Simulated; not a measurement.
# Ti6O (001): what the settings of a slab run do, part 2 of 2

Aim: change the settings of a slab run of Ti6O (001), some on purpose to poor values, and see what happens to convergence, surface energy and work function.

DFT PBE, scalar-relativistic, plane waves, PAW.

## Step 6: Setting: field of 1.5 V/Å along c

Input file input.yaml:

```yaml
crystal:
  lattice:
    - [5.114891963, 0.0, 0.0]
    - [-2.5574459815, 4.4296263776, 0.0]
    - [0.0, 0.0, 28.0115709134]
  atoms:
    - { symbol: Ti, position: [0.0, 0.3311395183, 0.2677464974] }
    - { symbol: Ti, position: [0.6688604817, 0.6688604817, 0.2677464974] }
    - { symbol: Ti, position: [0.3311395183, 0.0, 0.2677464974] }
    - { symbol: Ti, position: [0.3311395183, 0.3311395183, 0.3490379479] }
    - { symbol: Ti, position: [0.0, 0.6688604817, 0.3490379479] }
    - { symbol: Ti, position: [0.6688604817, 0.0, 0.3490379479] }
    - { symbol: O, position: [0.0, 0.0, 0.3931644786] }
    - { symbol: Ti, position: [0.0, 0.3311395183, 0.4372910094] }
    - { symbol: Ti, position: [0.6688604817, 0.6688604817, 0.4372910094] }
    - { symbol: Ti, position: [0.3311395183, 0.0, 0.4372910094] }
    - { symbol: Ti, position: [0.3311395183, 0.3311395183, 0.5185824599] }
    - { symbol: Ti, position: [0.0, 0.6688604817, 0.5185824599] }
    - { symbol: Ti, position: [0.6688604817, 0.0, 0.5185824599] }
    - { symbol: O, position: [0.0, 0.0, 0.5627089906] }
    - { symbol: Ti, position: [0.0, 0.3311395183, 0.6068355214] }
    - { symbol: Ti, position: [0.6688604817, 0.6688604817, 0.6068355214] }
    - { symbol: Ti, position: [0.3311395183, 0.0, 0.6068355214] }
    - { symbol: Ti, position: [0.3311395183, 0.3311395183, 0.6881269718] }
    - { symbol: Ti, position: [0.0, 0.6688604817, 0.6881269718] }
    - { symbol: Ti, position: [0.6688604817, 0.0, 0.6881269718] }
    - { symbol: O, position: [0.0, 0.0, 0.7322535026] }
basis:
  ecutwfc: 420
kpoints:
  mp_grid: { grid: [9, 9, 1] }
hamiltonian:
  xc: pbe
scf:
  occupations: { method: gaussian, width: 0.1 }
  max_iter: 83
output:
  forces: true
  stress: true
  eigenvalues: true
efield:
  axis: 3
  dipole_correction: true
  ramp_width: 0.04
  amplitude: 1.5
```

The run is started by

```console
> dft run input.yaml --threads 4 --pin off --max-ram 10240MiB --backend cpu --events-out ev --progress --plain --runs-dir out
```

Log, shortened:

```text
Warning: RAYON_NUM_THREADS=4 ignored (pool sized by the plan → 4); use --threads N
[...]
Pseudopotentials: kind: paw
Pseudopotential: Ti, paw, valence charge 12, recommended cutoff 420 eV (normal), Ti.paw
Pseudopotential: O, paw, valence charge 6, recommended cutoff 420 eV (normal), O.paw
Functional definition: PBE
[...]
Crystal: 21 atoms, lattice volume = 634.660 Å³
Basis set: ecut = 420 eV, 12447 PW (Γ), exchange–correlation on 72×72×384 points (8 copies of the dense FFT grid, shifted against one another)
Bands: 141, of which v1, the nominal top of the filled ones, is band 117 counted from 1 (116 counted from 0)
Symmetry: 6 space group operations
Space group: P31m (ITA 157), of the structure as read, at distance tolerance 8.6e-5 Å
k-points: 12 of 81 (time reversal used)
[...]
SCF iter   1: F=—  HF=-46721.972222 eV  |F-HF|=—  |Δ(HF+E_count)|=         —  Δρ=7.65e-2  dr2=5.95e2  ethr=3.10e-3  p=3.381 e·Å  D=9.64e-1 V/Å  ΔV_dip=-27.00 eV  dr2_dipole=2.20e2  V_vac-E_F(+/−)=16.57/7.03 eV  ⟨swp⟩=10.1  Hψ=8634  notcnv=0
[...]
WARN: efield: at this solve's end the planar-averaged density reaches 3.84e-4 e/Å³ inside the ramp window [0.9443, 0.1000] (bound 1e-5 e/Å³); the window's nearer edge stands 4.70 Å from this solve's nearest atom along the axis. Its free energy, forces, stress, dipole, levels and responses [...]
Dipole field:    D = 0.859204 V/Å  (p = 3.013530 e·Å, saw-weighted, corrected)
Work function:   not extracted (applied field tilts the vacuum); planar V_es + V_field profile in the machine report
Levels:          The Fermi level and band energies are counted from a zero that moves with the ramp; work functions are not
Vacuum region:   at the solve's end the planar-averaged density reaches 3.84e-4 e/Å³ inside the ramp window [0.9443, 0.1000] (bound 1e-5 e/Å³)
[...]
--- Forces (eV/Å), atoms counted from 1 ---
  atom   1  Ti    -0.10113344     0.17516826     0.40189946
  atom   2  Ti    -0.10113344    -0.17516826     0.40189946
  atom   3  Ti     0.20226688    -0.00000000     0.40189946
  atom   4  Ti    -0.08041031    -0.13927475    -0.48091588
  atom   5  Ti    -0.08041031     0.13927475    -0.48091588
  atom   6  Ti     0.16082063     0.00000000    -0.48091588
  atom   7  O      0.00000000     0.00000000     0.01115525
  atom   8  Ti    -0.00867846     0.01503154     0.00633622
[...]
--- Stress (GPa, compression-positive) ---
       -0.994598      -0.000000      -0.000000
       -0.000000      -0.994598      -0.000000
       -0.000000      -0.000000      -1.775263
  P = ⅓ Tr σ = -1.2548 GPa (-12.548 kbar)
--- Band table (eV; the first three rows and the last of 12) ---
[...]
```

It took 68 s on 4 threads of Intel Xeon Platinum 8488C (Sapphire Rapids), shared host; peak memory 2.3 GiB.

## Step 7: Try: at most 5 SCF cycles

input.yaml: that of step 6 with these lines changed.

```diff
@@ -35,3 +35,3 @@
   occupations: { method: gaussian, width: 0.1 }
-  max_iter: 83
+  max_iter: 5
 output:
@@ -44,2 +44 @@
   ramp_width: 0.04
-  amplitude: 1.5
```

The run is started by

```console
> dft run input.yaml --threads 4 --pin off --max-ram 10240MiB --backend cpu --events-out ev --progress --plain --runs-dir out
```

Log:

```text
Warning: RAYON_NUM_THREADS=4 ignored (pool sized by the plan → 4); use --threads N
Engine: dft, x86_64-unknown-linux-gnu
Pseudopotentials: kind: paw
Pseudopotential: Ti, paw, valence charge 12, recommended cutoff 420 eV (normal), Ti.paw
Pseudopotential: O, paw, valence charge 6, recommended cutoff 420 eV (normal), O.paw
Functional definition: PBE
  parameter kappa = 0.804
  parameter beta = 0.06672455060314922
  exchange = pbe_x(kappa = kappa, mu = beta*pi^2/3)
  correlation = pbe_c(beta = beta)
Crystal: 21 atoms, lattice volume = 634.660 Å³
Basis set: ecut = 420 eV, 12447 PW (Γ), exchange–correlation on 72×72×384 points (8 copies of the dense FFT grid, shifted against one another)
Bands: 141, of which v1, the nominal top of the filled ones, is band 117 counted from 1 (116 counted from 0)
Symmetry: 6 space group operations
Space group: P31m (ITA 157), of the structure as read, at distance tolerance 8.6e-5 Å
k-points: 12 of 81 (time reversal used)
Non-local potential: Ti, projectors of the file, l = 0: 3, l = 1: 2, l = 2: 3, l = 3: 1
Non-local potential: O, projectors of the file, l = 0: 2, l = 1: 2, l = 2: 1
PAW form: soft (Blöchl's): semilocal exchange-correlation on the pseudo side does not see the compensation charge
PAW one-centre angular grid: Ti, 590 points (default); XC on 64 Gauss nodes
PAW one-centre angular grid: O, 110 points (default); XC on 64 Gauss nodes
Initial density: superposition of atomic densities (neutral atoms: chi_scale 0, normalization atom), corrected by the library's trained network
Initial wavefunctions: pseudopotential atomic-orbital guess
Functional: x = pbe(κ = 0.804, μ = 0.2195149727645171), c = pbe(β = 0.06672455060314922)
SCF iter   1: F=—  HF=-46700.364798 eV  |F-HF|=—  |Δ(HF+E_count)|=         —  Δρ=1.43e-2  dr2=3.61e1  ethr=1.77e-3  p=0.019 e·Å  D=5.50e-3 V/Å  ΔV_dip=-0.15 eV  dr2_dipole=2.45e1  V_vac-E_F(+/−)=4.11/4.27 eV  ⟨swp⟩=9.2  Hψ=7912  notcnv=0
efield: sawtooth ramp at fractional position 0.9800 (placed from the atoms, in the widest stretch of the axis that holds none; the zero of the levels goes with the place), width 0.0400; the density the first Hamiltonian is built on has a dipole p = 0.019 e·Å; the dipole correction subtracts the counter field D = 5.50e-3 V/Å, which shifts the + side's vacuum level by -0.15 eV against the − side's; the planar-averaged density in the ramp window peaks in size at 1.3e-4 e/Å³
preconditioner: auto → LDOS  [metal: Δε(μ)=0.013 eV  Ē_g=3.230 eV  σ=0.100 eV  W_gap=0.07  n_scr=122 (ndim 8)  ℏωp=13.5 eV  f_vac=0.439  D(μ)=25.72/eV (n_scr^D=216)  β→1.0]
SCF iter   2: F=—  HF=-46700.168996 eV  |F-HF|=—  |Δ(HF+E_count)|=   1.96e-1  Δρ=7.16e-3  dr2=2.96e0  ethr=1.77e-3  p=-0.014 e·Å  D=-4.10e-3 V/Å  ΔV_dip=0.11 eV  dr2_dipole=1.43e0  V_vac-E_F(+/−)=4.50/4.38 eV  ⟨swp⟩=2.2  Hψ=2143  notcnv=1  defer=75
SCF iter   3: F=—  HF=-46700.135178 eV  |F-HF|=—  |Δ(HF+E_count)|=   3.38e-2  Δρ=2.87e-3  dr2=2.00e-1  ethr=1.27e-3  p=-0.018 e·Å  D=-5.24e-3 V/Å  ΔV_dip=0.15 eV  dr2_dipole=5.65e-2  V_vac-E_F(+/−)=4.51/4.37 eV  ⟨swp⟩=11.6  Hψ=11478  notcnv=0
SCF iter   4: F=—  HF=-46700.127733 eV  |F-HF|=—  |Δ(HF+E_count)|=   7.44e-3  Δρ=4.90e-4  dr2=2.66e-3  ethr=8.54e-5  p=-0.016 e·Å  D=-4.47e-3 V/Å  ΔV_dip=0.13 eV  dr2_dipole=6.56e-4  V_vac-E_F(+/−)=4.52/4.39 eV  ⟨swp⟩=8.2  Hψ=10893  notcnv=0
SCF iter   5: F=—  HF=-46700.127904 eV  |F-HF|=—  |Δ(HF+E_count)|=   1.71e-4  Δρ=2.69e-4  dr2=7.14e-4  ethr=1.14e-6  p=-0.015 e·Å  D=-4.16e-3 V/Å  ΔV_dip=0.12 eV  dr2_dipole=2.86e-4  V_vac-E_F(+/−)=4.52/4.40 eV  ⟨swp⟩=5.2  Hψ=7532  notcnv=0
Error: did not converge after 5 iterations: dr2 = 7.14e-4 (threshold 1.00e-7), under the density mixer `msr1`, which `scf.mixing.algorithm: auto` chose by the deck's other keys (type `scf.mixing.algorithm: msr1` to keep it); raise `scf.max_iter`, which need not help a stalled SCF, or adjust the mixing (`scf.mixing`) or, under a smearing, its width (`scf.occupations.width`, in either direction: another width is another result); this SCF holds its density and magnetisation to the symmetry operations that it keeps, and cannot end on a state that breaks one of them: if the state sought breaks one, re-run with `crystal.symmetry.detect: false`, without `crystal.symmetry.time_reversal: true`, on a non-collinear deck whose state breaks time reversal, with `crystal.symmetry.time_reversal: false` beside it (there exact exchange or a DFT+U term alone can polarise the run; a magnetic state wants starting moments), where the deck allows it (that run may end on another state, and need not converge either); this run sums exchange and correlation on more points than the dense box has (`basis.xc_grid`), where a deck that converges on the dense box may not converge: try another level (where the key is left out runs that use forces, runs that use the stress, dielectric runs by a finite field, finite-displacement phonons, runs of phonons.displacement_patterns under a GGA or a meta-GGA, phonons by method: dfpt, dielectric runs by the response, runs on support functions, runs on PAW files under a meta-GGA or a hybrid on one, runs at kind: all_electron or under a hybrid on a GGA, runs under a text's formulas of a gradient, and runs on PAW files that evaluate rPW86 or Becke's exchange or LYP's correlation can take a finer level, which can go by the root key accuracy; a number is taken as typed), or, where it is served, `1`, the dense box, on which forces and the stress change with where the atoms sit on the grid; a lower level also moves a field's Born charges, by the response (dielectric, § Limitations, in the input reference) or by a finite field; under a meta-GGA, try another mixer (`scf.mixing.algorithm: anderson` or `broyden`); mind that the stability of the state on which such a run converges can go unchecked at the default of `scf.lower_state_search`; see `basis.xc_grid`, Limitations — the other mixer that `auto` picks from is left to try (`scf.mixing.algorithm: broyden`); it can need more iterations, either can converge an SCF that the other leaves open, and the two can end on different states; the input reference at `scf.mixing.algorithm` says more, and from which start to try it
```

Run time: 23 s. Hardware: 4 threads of Intel Xeon Platinum 8488C (Sapphire Rapids), shared host; peak memory 2.2 GiB.

The run did not end at a result.

## Step 8: Try: occupations cold 0.2 eV

input.yaml: that of step 7 with these lines changed.

```diff
@@ -34,4 +34,3 @@
 scf:
-  occupations: { method: gaussian, width: 0.1 }
-  max_iter: 5
+  occupations: { method: cold, width: 0.2 }
 output:
```

The run is started by

```console
> dft run input.yaml --threads 4 --pin off --max-ram 10240MiB --backend cpu --events-out ev --progress --plain --runs-dir out
```

Log, shortened:

```text
Warning: RAYON_NUM_THREADS=4 ignored (pool sized by the plan → 4); use --threads N
[...]
Pseudopotentials: kind: paw
Pseudopotential: Ti, paw, valence charge 12, recommended cutoff 420 eV (normal), Ti.paw
Pseudopotential: O, paw, valence charge 6, recommended cutoff 420 eV (normal), O.paw
Functional definition: PBE
[...]
Crystal: 21 atoms, lattice volume = 634.660 Å³
Basis set: ecut = 420 eV, 12447 PW (Γ), exchange–correlation on 72×72×384 points (8 copies of the dense FFT grid, shifted against one another)
Bands: 141, of which v1, the nominal top of the filled ones, is band 117 counted from 1 (116 counted from 0)
Symmetry: 6 space group operations
Space group: P31m (ITA 157), of the structure as read, at distance tolerance 8.6e-5 Å
k-points: 12 of 81 (time reversal used)
[...]
Fermi energy:    4.874927 eV
Dipole field:    D = -0.004514 V/Å  (p = -0.015834 e·Å, saw-weighted, corrected)
Work function:   Φ+ = 4.5225 eV   Φ− = 4.3961 eV
Levels:          The Fermi level and band energies are counted from a zero that moves with the ramp; work functions are not
[...]
--- Forces (eV/Å), atoms counted from 1 ---
  atom   1  Ti    -0.08300275     0.14376499     0.45164101
  atom   2  Ti    -0.08300275    -0.14376499     0.45164101
  atom   3  Ti     0.16600551    -0.00000000     0.45164101
  atom   4  Ti    -0.07693919    -0.13326259    -0.47618630
  atom   5  Ti    -0.07693919     0.13326259    -0.47618630
  atom   6  Ti     0.15387838     0.00000000    -0.47618630
  atom   7  O      0.00000000    -0.00000000     0.01223104
  atom   8  Ti    -0.01109041     0.01920916     0.00328002
[...]
--- Stress (GPa, compression-positive) ---
       -1.476201      -0.000000      -0.000000
       -0.000000      -1.476201      -0.000000
       -0.000000      -0.000000      -2.119477
  P = ⅓ Tr σ = -1.6906 GPa (-16.906 kbar)
--- Band table (eV; the first three rows and the last of 12) ---
[...]
```

It took 21 s on 4 threads of Intel Xeon Platinum 8488C (Sapphire Rapids), shared host; peak memory 2.2 GiB.

From the log: work function 4.52 eV (top face), 4.40 eV (bottom face); dipole along +c -0.016 e·Å per cell.

## Step 9: Setting: cutoff 550 eV

input.yaml: that of step 8 with these lines changed.

```diff
@@ -28,3 +28,3 @@
 basis:
-  ecutwfc: 420
+  ecutwfc: 550
 kpoints:
@@ -34,3 +34,3 @@
 scf:
-  occupations: { method: cold, width: 0.2 }
+  occupations: { method: gaussian, width: 0.1 }
 output:
```

The run is started by

```console
> dft run input.yaml --threads 4 --pin off --max-ram 10240MiB --backend cpu --events-out ev --progress --plain --runs-dir out
```

Log, shortened:

```text
Warning: RAYON_NUM_THREADS=4 ignored (pool sized by the plan → 4); use --threads N
[...]
Pseudopotentials: kind: paw
Pseudopotential: Ti, paw, valence charge 12, recommended cutoff 420 eV (normal), Ti.paw
Pseudopotential: O, paw, valence charge 6, recommended cutoff 420 eV (normal), O.paw
Functional definition: PBE
[...]
Crystal: 21 atoms, lattice volume = 634.660 Å³
Basis set: ecut = 550 eV, 18563 PW (Γ), exchange–correlation on 80×80×432 points (8 copies of the dense FFT grid, shifted against one another)
Bands: 141, of which v1, the nominal top of the filled ones, is band 117 counted from 1 (116 counted from 0)
Symmetry: 6 space group operations
Space group: P31m (ITA 157), of the structure as read, at distance tolerance 8.6e-5 Å
k-points: 12 of 81 (time reversal used)
[...]
Fermi energy:    4.871632 eV
Dipole field:    D = -0.003375 V/Å  (p = -0.011839 e·Å, saw-weighted, corrected)
Work function:   Φ+ = 4.5201 eV   Φ− = 4.4256 eV
Levels:          The Fermi level and band energies are counted from a zero that moves with the ramp; work functions are not
[...]
--- Forces (eV/Å), atoms counted from 1 ---
  atom   1  Ti    -0.10176332     0.17625925     0.45891153
  atom   2  Ti    -0.10176332    -0.17625925     0.45891153
  atom   3  Ti     0.20352665    -0.00000000     0.45891153
  atom   4  Ti    -0.07845239    -0.13588353    -0.47993908
  atom   5  Ti    -0.07845239     0.13588353    -0.47993908
  atom   6  Ti     0.15690479     0.00000000    -0.47993908
  atom   7  O      0.00000000     0.00000000     0.00784569
  atom   8  Ti    -0.00701431     0.01214914    -0.00634318
[...]
--- Stress (GPa, compression-positive) ---
       -1.463867       0.000000      -0.000000
       -0.000000      -1.463867      -0.000000
       -0.000000      -0.000000      -2.150341
  P = ⅓ Tr σ = -1.6927 GPa (-16.927 kbar)
--- Band table (eV; the first three rows and the last of 12) ---
[...]
```

Run time: 37 s. Hardware: 4 threads of Intel Xeon Platinum 8488C (Sapphire Rapids), shared host; peak memory 3.1 GiB.

This gives work function 4.52 eV (top face), 4.43 eV (bottom face); dipole along +c -0.012 e·Å per cell.

## Step 10: Setting: vacuum of 10 Å

Input file input.yaml:

```yaml
crystal:
  lattice:
    - [5.114891963, 0.0, 0.0]
    - [-2.5574459815, 4.4296263776, 0.0]
    - [0.0, 0.0, 23.0115709134]
  atoms:
    - { symbol: Ti, position: [0.0, 0.3311395183, 0.2172819934] }
    - { symbol: Ti, position: [0.6688604817, 0.6688604817, 0.2172819934] }
    - { symbol: Ti, position: [0.3311395183, 0.0, 0.2172819934] }
    - { symbol: Ti, position: [0.3311395183, 0.3311395183, 0.3162366123] }
    - { symbol: Ti, position: [0.0, 0.6688604817, 0.3162366123] }
    - { symbol: Ti, position: [0.6688604817, 0.0, 0.3162366123] }
    - { symbol: O, position: [0.0, 0.0, 0.3699510436] }
    - { symbol: Ti, position: [0.0, 0.3311395183, 0.4236654749] }
    - { symbol: Ti, position: [0.6688604817, 0.6688604817, 0.4236654749] }
    - { symbol: Ti, position: [0.3311395183, 0.0, 0.4236654749] }
    - { symbol: Ti, position: [0.3311395183, 0.3311395183, 0.5226200938] }
    - { symbol: Ti, position: [0.0, 0.6688604817, 0.5226200938] }
    - { symbol: Ti, position: [0.6688604817, 0.0, 0.5226200938] }
    - { symbol: O, position: [0.0, 0.0, 0.5763345251] }
    - { symbol: Ti, position: [0.0, 0.3311395183, 0.6300489564] }
    - { symbol: Ti, position: [0.6688604817, 0.6688604817, 0.6300489564] }
    - { symbol: Ti, position: [0.3311395183, 0.0, 0.6300489564] }
    - { symbol: Ti, position: [0.3311395183, 0.3311395183, 0.7290035753] }
    - { symbol: Ti, position: [0.0, 0.6688604817, 0.7290035753] }
    - { symbol: Ti, position: [0.6688604817, 0.0, 0.7290035753] }
    - { symbol: O, position: [0.0, 0.0, 0.7827180066] }
basis:
  ecutwfc: 420
kpoints:
  mp_grid: { grid: [9, 9, 1] }
hamiltonian:
  xc: pbe
scf:
  occupations: { method: gaussian, width: 0.1 }
output:
  forces: true
  stress: true
  eigenvalues: true
  write_density: true
  write_potential: true
  elf: true
  volumetric_format: npy
efield:
  axis: 3
  dipole_correction: true
  ramp_width: 0.04
```

The run is started by

```console
> dft run input.yaml --threads 4 --pin off --max-ram 10240MiB --backend cpu --events-out ev --progress --plain --runs-dir out
```

Log, shortened:

```text
[...]
WARN: The output density's exchange-correlation potential varies sharply where the density is thin. Do not read a vacuum level from v_tot or v_xc, or from such a field of the output density. On a cell that repeats whose density bears no net charge and no dipole along the vacuum's axis use [...]
SCF converged after 11 iterations
Free energy (F): -46700.127949 eV
[...]
E sigma→0 (E₀):  -46700.067700 eV
Entropy (-TS):   -0.120498 eV (-5.738 meV/atom)
Fermi energy:    6.901850 eV
Dipole field:    D = -0.004865 V/Å  (p = -0.014017 e·Å, saw-weighted, corrected)
Work function:   Φ+ = 4.5277 eV   Φ− = 4.4111 eV (in doubt: plateau slope 4.5e-2 eV/Å)
Levels:          The Fermi level and band energies are counted from a zero that moves with the ramp; work functions are not
Vacuum region:   at the solve's end the planar-averaged density reaches 5.74e-4 e/Å³ inside the ramp window [0.9365, 0.0635] (bound 1e-5 e/Å³)
[...]
--- Forces (eV/Å), atoms counted from 1 ---
  atom   1  Ti    -0.10174392     0.17622564     0.45891540
  atom   2  Ti    -0.10174392    -0.17622564     0.45891540
  atom   3  Ti     0.20348784     0.00000000     0.45891540
  atom   4  Ti    -0.07866725    -0.13625567    -0.47986434
  atom   5  Ti    -0.07866725     0.13625567    -0.47986434
  atom   6  Ti     0.15733450     0.00000000    -0.47986434
  atom   7  O      0.00000000    -0.00000000     0.00781884
  atom   8  Ti    -0.00679767     0.01177391    -0.00640728
[...]
--- Stress (GPa, compression-positive) ---
       -1.779971       0.000000      -0.000000
        0.000000      -1.779971      -0.000000
       -0.000000      -0.000000      -2.617474
  P = ⅓ Tr σ = -2.0591 GPa (-20.591 kbar)
--- Band table (eV; the first three rows and the last of 12) ---
[...]
```

It took 27 s on 4 threads of Intel Xeon Platinum 8488C (Sapphire Rapids), shared host; peak memory 2 GiB.

This gives work function 4.53 eV (top face), 4.41 eV (bottom face); dipole along +c -0.014 e·Å per cell. The log marks the vacuum level as in doubt, so these levels are not sound.

## Step 11: All changes side by side

This closing draws on all 2 parts.

| change | outcome | SCF cycles | time | ΔE (meV/atom) | Δγ (J/m²) | Δφ, top face (eV) | largest force (eV/Å) |
| --- | --- | --- | --- | --- | --- | --- | --- |
| base run | converged | 10 | 21 s | 0 | 0 | 0 | 2.944 |
| no dipole correction, vacuum of 8 Å | converged | 10 | 16 s | 0.0 | 0.000 |  | 2.939 |
| the slab 1 repeat of the bulk cell thicker | converged with warnings | 11 | 56 s | -69.2 | -0.001 | 0.00 | 2.943 |
| k mesh 9×9×3 | converged | 10 | 55 s | 0.0 | 0.000 | 0.00 | 2.944 |
| vacuum of 5 Å | converged with warnings | 27 | 73 s | +1.7 | +0.013 | +0.47 | 3.107 |
| field of 1.5 V/Å along c | converged with warnings | 18 | 68 s | -107.2 |  |  | 3.384 |
| at most 5 SCF cycles | not converged | 5 | 23 s |  |  |  |  |
| occupations cold 0.2 eV | converged | 10 | 21 s | -0.1 | 0.000 | 0.00 | 2.944 |
| cutoff 550 eV | converged | 12 | 37 s | -1.9 |  | 0.00 | 2.944 |
| vacuum of 10 Å | converged with warnings | 11 | 27 s | 0.0 | 0.000 | +0.01 | 2.945 |

What this shows: Changes count from the base run, and γ keeps the base's bulk energy; total energies of different functionals are not compared. No result came from: at most 5 SCF cycles. The surface energy moves most with vacuum of 5 Å (+0.013 J/m²). The work function is most disturbed by vacuum of 5 Å (+0.47 eV). Runs at poor settings converge too, but their values are no properties of the surface.
